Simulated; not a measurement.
# The series with 79 electrons, Au to Np¹⁴⁺, part 2 of 2

What does a rising nuclear charge do to the levels of a fixed set of electrons? The series is run ion by ion, all in [Xe] 4f14 5d10 6s1.

The radial solver; scalar-relativistic Kohn-Sham, BLYP, spin-polarised, spherical densities, finite nucleus; open shells are filled with parallel spins first. In the logs a row gives level, spin channel, occupation and eigenvalue; Etot, Ekin, Encl (electron-nucleus), Eh (Hartree) and Exc are energies, all in hartree; err is the last residual, it the number of iterations. The steps go on from the part before.

### Step 10. Fr⁸⁺

Input:

```text
Z 87
configuration [Xe] 4f14 5d10 6s1 6p0 7s0
relativity scalar-relativistic
functional b88,lyp
spin polarised
nucleus finite rms 5.6951 fm
c 137.035999084
```

What it wrote:

```text
1s      1   1.0000       -3727.11920001
2s      1   1.0000        -684.95814349
2p      1   3.0000        -579.89061066
3s      1   1.0000        -171.74821326
3p      1   3.0000        -142.12076062
3d      1   5.0000        -114.11196153
4s      1   1.0000         -44.33316942
4p      1   3.0000         -34.62898953
4d      1   5.0000         -24.09342802
4f      1   7.0000         -12.65654332
5s      1   1.0000         -11.77650925
5p      1   3.0000          -8.89062055
5d      1   5.0000          -5.68515993
6s      1   1.0000          -4.30720191
6p      1   0.0000          -3.49460081
7s      1   0.0000          -2.25985582
1s      2   1.0000       -3727.11680513
2s      2   1.0000        -684.95690637
2p      2   3.0000        -579.88939749
3s      2   1.0000        -171.74680062
3p      2   3.0000        -142.11934896
3d      2   5.0000        -114.11064833
4s      2   1.0000         -44.33095430
4p      2   3.0000         -34.62654106
4d      2   5.0000         -24.09066010
4f      2   7.0000         -12.65362109
5s      2   1.0000         -11.77090170
5p      2   3.0000          -8.88281965
5d      2   5.0000          -5.66898115
6s      2   0.0000          -4.26403414
6p      2   0.0000          -3.45678317
7s      2   0.0000          -2.25367210
Etot -24234.82769464361
Ekin 27879.23524228569
Encl -60560.327044755475
Eh 8871.936616448362
Exc -425.6725086221842
err 1.0490229555056626e-08
it 15
```

The top filled level is 6s up, -117.20 eV.

### Step 11. Ra⁹⁺

Input:

```text
Z 88
configuration [Xe] 4f14 5d10 6s1 6p0 7s0
relativity scalar-relativistic
functional b88,lyp
spin polarised
nucleus finite rms 5.7211 fm
c 137.035999084
```

What it wrote:

```text
1s      1   1.0000       -3830.99253759
2s      1   1.0000        -707.62409807
2p      1   3.0000        -597.26482277
3s      1   1.0000        -178.71949318
3p      1   3.0000        -147.69861609
3d      1   5.0000        -118.84152400
4s      1   1.0000         -47.01644470
4p      1   3.0000         -36.85826435
4d      1   5.0000         -25.98359943
4f      1   7.0000         -14.23009625
5s      1   1.0000         -13.05208770
5p      1   3.0000          -9.99400911
5d      1   5.0000          -6.61610785
6s      1   1.0000          -5.01302931
6p      1   0.0000          -4.11406855
7s      1   0.0000          -2.69263111
1s      2   1.0000       -3830.98988338
2s      2   1.0000        -707.62270630
2p      2   3.0000        -597.26346461
3s      2   1.0000        -178.71792771
3p      2   3.0000        -147.69705160
3d      2   5.0000        -118.84005995
4s      2   1.0000         -47.01399969
4p      2   3.0000         -36.85556586
4d      2   5.0000         -25.98056028
4f      2   7.0000         -14.22691318
5s      2   1.0000         -13.04591446
5p      2   3.0000          -9.98550057
5d      2   5.0000          -6.59922291
6s      2   0.0000          -4.96769578
6p      2   0.0000          -4.07429834
7s      2   0.0000          -2.68730046
Etot -24945.23202747162
Ekin 28810.352973079673
Encl -62375.91168244403
Eh 9053.90119383168
Exc -433.57451193894167
err 1.5055270599535798e-08
it 15
```

6s up is the highest filled level (-136.41 eV).

### Step 12. Ac¹⁰⁺

Input:

```text
Z 89
configuration [Xe] 4f14 5d10 6s1 6p0 7s0
relativity scalar-relativistic
functional b88,lyp
spin polarised
nucleus finite rms 5.6697 fm
c 137.035999084
```

What it wrote:

```text
1s      1   1.0000       -3937.07830204
2s      1   1.0000        -730.89734389
2p      1   3.0000        -614.96838245
3s      1   1.0000        -185.90921451
3p      1   3.0000        -153.42393516
3d      1   5.0000        -123.69533429
4s      1   1.0000         -49.80516767
4p      1   3.0000         -39.17026004
4d      1   5.0000         -27.94815817
4f      1   7.0000         -15.87545514
5s      1   1.0000         -14.38800291
5p      1   3.0000         -11.14905075
5d      1   5.0000          -7.59576729
6s      1   1.0000          -5.75820822
6p      1   0.0000          -4.76967812
7s      1   0.0000          -3.15436456
1s      2   1.0000       -3937.07538243
2s      2   1.0000        -730.89579478
2p      2   3.0000        -614.96687746
3s      2   1.0000        -185.90749466
3p      2   3.0000        -153.42221651
3d      2   5.0000        -123.69371787
4s      2   1.0000         -49.80249348
4p      2   3.0000         -39.16731204
4d      2   5.0000         -27.94484926
4f      2   7.0000         -15.87201518
5s      2   1.0000         -14.38127825
5p      2   3.0000         -11.13985154
5d      2   5.0000          -7.57818667
6s      2   0.0000          -5.71077839
6p      2   0.0000          -4.72805395
7s      2   0.0000          -3.15014843
Etot -25669.052609494473
Ekin 29768.272817284418
Encl -64231.50798614112
Eh 9235.698674119729
Exc -441.5161147575018
err 5.90113161793967e-09
it 16
```

Highest occupied level: 6s up at -156.69 eV.

### Step 13. Th¹¹⁺

Input:

```text
Z 90
configuration [Xe] 4f14 5d10 6s1 6p0 7s0
relativity scalar-relativistic
functional b88,lyp
spin polarised
nucleus finite rms 5.7848 fm
c 137.035999084
```

What it wrote:

```text
1s      1   1.0000       -4045.09794945
2s      1   1.0000        -754.73860990
2p      1   3.0000        -633.00394783
3s      1   1.0000        -193.30791615
3p      1   3.0000        -159.29683296
3d      1   5.0000        -128.67278537
4s      1   1.0000         -52.69618340
4p      1   3.0000         -41.56420005
4d      1   5.0000         -29.98608680
4f      1   7.0000         -17.59151527
5s      1   1.0000         -15.78298267
5p      1   3.0000         -12.35497421
5d      1   5.0000          -8.62326137
6s      1   1.0000          -6.54216149
6p      1   0.0000          -5.46080007
7s      1   0.0000          -3.64451909
1s      2   1.0000       -4045.09475863
2s      2   1.0000        -754.73690088
2p      2   3.0000        -633.00229430
3s      2   1.0000        -193.30604052
3p      2   3.0000        -159.29495899
3d      2   5.0000        -128.67101521
4s      2   1.0000         -52.69328081
4p      2   3.0000         -41.56100322
4d      2   5.0000         -29.98250964
4f      2   7.0000         -17.58782199
5s      2   1.0000         -15.77571957
5p      2   3.0000         -12.34509946
5d      2   5.0000          -8.60499381
6s      2   0.0000          -6.49269313
6p      2   0.0000          -5.41740304
7s      2   0.0000          -3.64166661
Etot -26405.642989859025
Ekin 30749.154009626156
Encl -66122.68548651836
Eh 9417.378341561545
Exc -449.4898545283753
err 5.7266041018798566e-09
it 16
```

6s up is the highest filled level (-178.02 eV).

### Step 14. Pa¹²⁺

Input:

```text
Z 91
configuration [Xe] 4f14 5d10 6s1 6p0 7s0
relativity scalar-relativistic
functional b88,lyp
spin polarised
nucleus finite rms 5.6995 fm
c 137.035999084
```

What it wrote:

```text
1s      1   1.0000       -4155.61481836
2s      1   1.0000        -779.24766751
2p      1   3.0000        -651.36982244
3s      1   1.0000        -200.93886792
3p      1   3.0000        -165.31626676
3d      1   5.0000        -133.77229605
4s      1   1.0000         -55.69522553
4p      1   3.0000         -44.03908144
4d      1   5.0000         -32.09621807
4f      1   7.0000         -19.37710338
5s      1   1.0000         -17.23807984
5p      1   3.0000         -13.61105617
5d      1   5.0000          -9.69778835
6s      1   1.0000          -7.36497139
6p      1   0.0000          -6.18688794
7s      1   0.0000          -4.16289258
1s      2   1.0000       -4155.61134989
2s      2   1.0000        -779.24579577
2p      2   3.0000        -651.36801857
3s      2   1.0000        -200.93683494
3p      2   3.0000        -165.31423612
3d      2   5.0000        -133.77037056
4s      2   1.0000         -55.69209518
4p      2   3.0000         -44.03563606
4d      2   5.0000         -32.09237353
4f      2   7.0000         -19.37315933
5s      2   1.0000         -17.23029056
5p      2   3.0000         -13.60051764
5d      2   5.0000          -9.67883712
6s      2   0.0000          -7.31351102
6p      2   0.0000          -6.14178775
7s      2   0.0000          -4.16164092
Etot -27156.46315740698
Ekin 31761.40400323702
Encl -68059.44850486197
Eh 9599.096993685784
Exc -457.5156494678213
err 5.874786610210981e-09
it 16
```

The top filled level is 6s up, -200.41 eV.

### Step 15. U¹³⁺

Input:

```text
Z 92
configuration [Xe] 4f14 5d10 6s1 6p0 7s0
relativity scalar-relativistic
functional b88,lyp
spin polarised
nucleus finite rms 5.8571 fm
c 137.035999084
```

What it wrote:

```text
1s      1   1.0000       -4267.99443751
2s      1   1.0000        -804.32600725
2p      1   3.0000        -670.07101494
3s      1   1.0000        -208.77895741
3p      1   3.0000        -171.48332497
3d      1   5.0000        -138.99411211
4s      1   1.0000         -58.79575783
4p      1   3.0000         -46.59470854
4d      1   5.0000         -34.27806091
4f      1   7.0000         -21.23159331
5s      1   1.0000         -18.75141905
5p      1   3.0000         -14.91690738
5d      1   5.0000         -10.81881152
6s      1   1.0000          -8.22599867
6p      1   0.0000          -6.94755340
7s      1   0.0000          -4.70902488
1s      2   1.0000       -4267.99068561
2s      2   1.0000        -804.32397025
2p      2   3.0000        -670.06905910
3s      2   1.0000        -208.77676577
3p      2   3.0000        -171.48113660
3d      2   5.0000        -138.99203002
4s      2   1.0000         -58.79240046
4p      2   3.0000         -46.59101521
4d      2   5.0000         -34.27395018
4f      2   7.0000         -21.22740108
5s      2   1.0000         -18.74311447
5p      2   3.0000         -14.90571650
5d      2   5.0000         -10.79918138
6s      2   0.0000          -8.17258674
6p      2   0.0000          -6.90080797
7s      2   0.0000          -4.70960019
Etot -27919.97640570542
Ekin 32795.83597434098
Encl -70031.06554941431
Eh 9780.82704851189
Exc -465.5738791439804
err 4.368114982228859e-09
it 16
```

The top filled level is 6s up, -223.84 eV.

### Step 16. Np¹⁴⁺

Input:

```text
Z 93
configuration [Xe] 4f14 5d10 6s1 6p0 7s0
relativity scalar-relativistic
functional b88,lyp
spin polarised
nucleus finite rms 5.7436 fm
c 137.035999084
```

What it wrote:

```text
1s      1   1.0000       -4383.15453790
2s      1   1.0000        -830.13589451
2p      1   3.0000        -689.10425859
3s      1   1.0000        -216.86654559
3p      1   3.0000        -177.79668808
3d      1   5.0000        -144.33642943
4s      1   1.0000         -62.00787727
4p      1   3.0000         -49.23018963
4d      1   5.0000         -36.53057830
4f      1   7.0000         -23.15396647
5s      1   1.0000         -20.32541215
5p      1   3.0000         -16.27198944
5d      1   5.0000         -11.98571363
6s      1   1.0000          -9.12582111
6p      1   0.0000          -7.74240255
7s      1   0.0000          -5.28301802
1s      2   1.0000       -4383.15049556
2s      2   1.0000        -830.13368919
2p      2   3.0000        -689.10214894
3s      2   1.0000        -216.86419357
3p      2   3.0000        -177.79434054
3d      2   5.0000        -144.33418899
4s      2   1.0000         -62.00429335
4p      2   3.0000         -49.22624833
4d      2   5.0000         -36.52620162
4f      2   7.0000         -23.14952745
5s      2   1.0000         -20.31660288
5p      2   3.0000         -16.26015391
5d      2   5.0000         -11.96540291
6s      2   0.0000          -9.07048910
6p      2   0.0000          -7.69406407
7s      2   0.0000          -5.28563362
Etot -28698.542253990305
Ekin 33866.43179156736
Encl -72054.0356811562
Eh 9962.757597976743
Exc -473.69596237821287
err 4.395081555900697e-09
it 16
```

Highest occupied level: 6s up at -248.33 eV.

### Step 17. What came out

This closing draws on all 2 parts.

```tsv
ion	E (hartree)	ε(5p down) (eV)	ε(5d up) (eV)	ε(5d down) (eV)	ε(6s up) (eV)	ε(6s down, empty) (eV)	<r>(6s up) (bohr)
Au	-19008.6340	-59.654	-6.854	-6.616	-6.002	-5.478	2.861
Hg⁺	-19618.6142	-75.455	-18.813	-18.538	-15.048	-14.405	2.512
Tl²⁺	-20240.7904	-93.792	-33.117	-32.811	-25.785	-25.043	2.276
Pb³⁺	-20875.2028	-114.22	-49.382	-49.049	-37.967	-37.137	2.098
Bi⁴⁺	-21521.9821	-136.50	-67.393	-67.036	-51.458	-50.549	1.956
Po⁵⁺	-22181.1884	-160.48	-87.012	-86.633	-66.175	-65.194	1.838
At⁶⁺	-22853.1270	-186.05	-108.15	-107.74	-82.064	-81.015	1.737
Rn⁷⁺	-23537.3744	-213.14	-130.73	-130.30	-99.082	-97.968	1.650
Fr⁸⁺	-24234.8277	-241.71	-154.70	-154.26	-117.20	-116.03	1.573
Ra⁹⁺	-24945.2320	-271.72	-180.03	-179.57	-136.41	-135.18	1.505
Ac¹⁰⁺	-25669.0526	-303.13	-206.69	-206.21	-156.69	-155.40	1.443
Th¹¹⁺	-26405.6430	-335.93	-234.65	-234.15	-178.02	-176.68	1.387
Pa¹²⁺	-27156.4632	-370.09	-263.89	-263.37	-200.41	-199.01	1.336
U¹³⁺	-27919.9764	-405.61	-294.39	-293.86	-223.84	-222.39	1.289
Np¹⁴⁺	-28698.5423	-442.46	-326.15	-325.60	-248.33	-246.82	1.246
```

Between Au and Np¹⁴⁺, 6s up binds 41.4 times more strongly and its mean radius falls by a factor 2.30. The order of these tabulated levels, which need not hold every outer shell, does not change along the series. The configuration is held, so it need not be the ground state of every ion.

Run times: 15 timed runs behind this needed 0.32 to 0.33 s of wall time each (median 0.32 s), on one thread (processor not recorded).
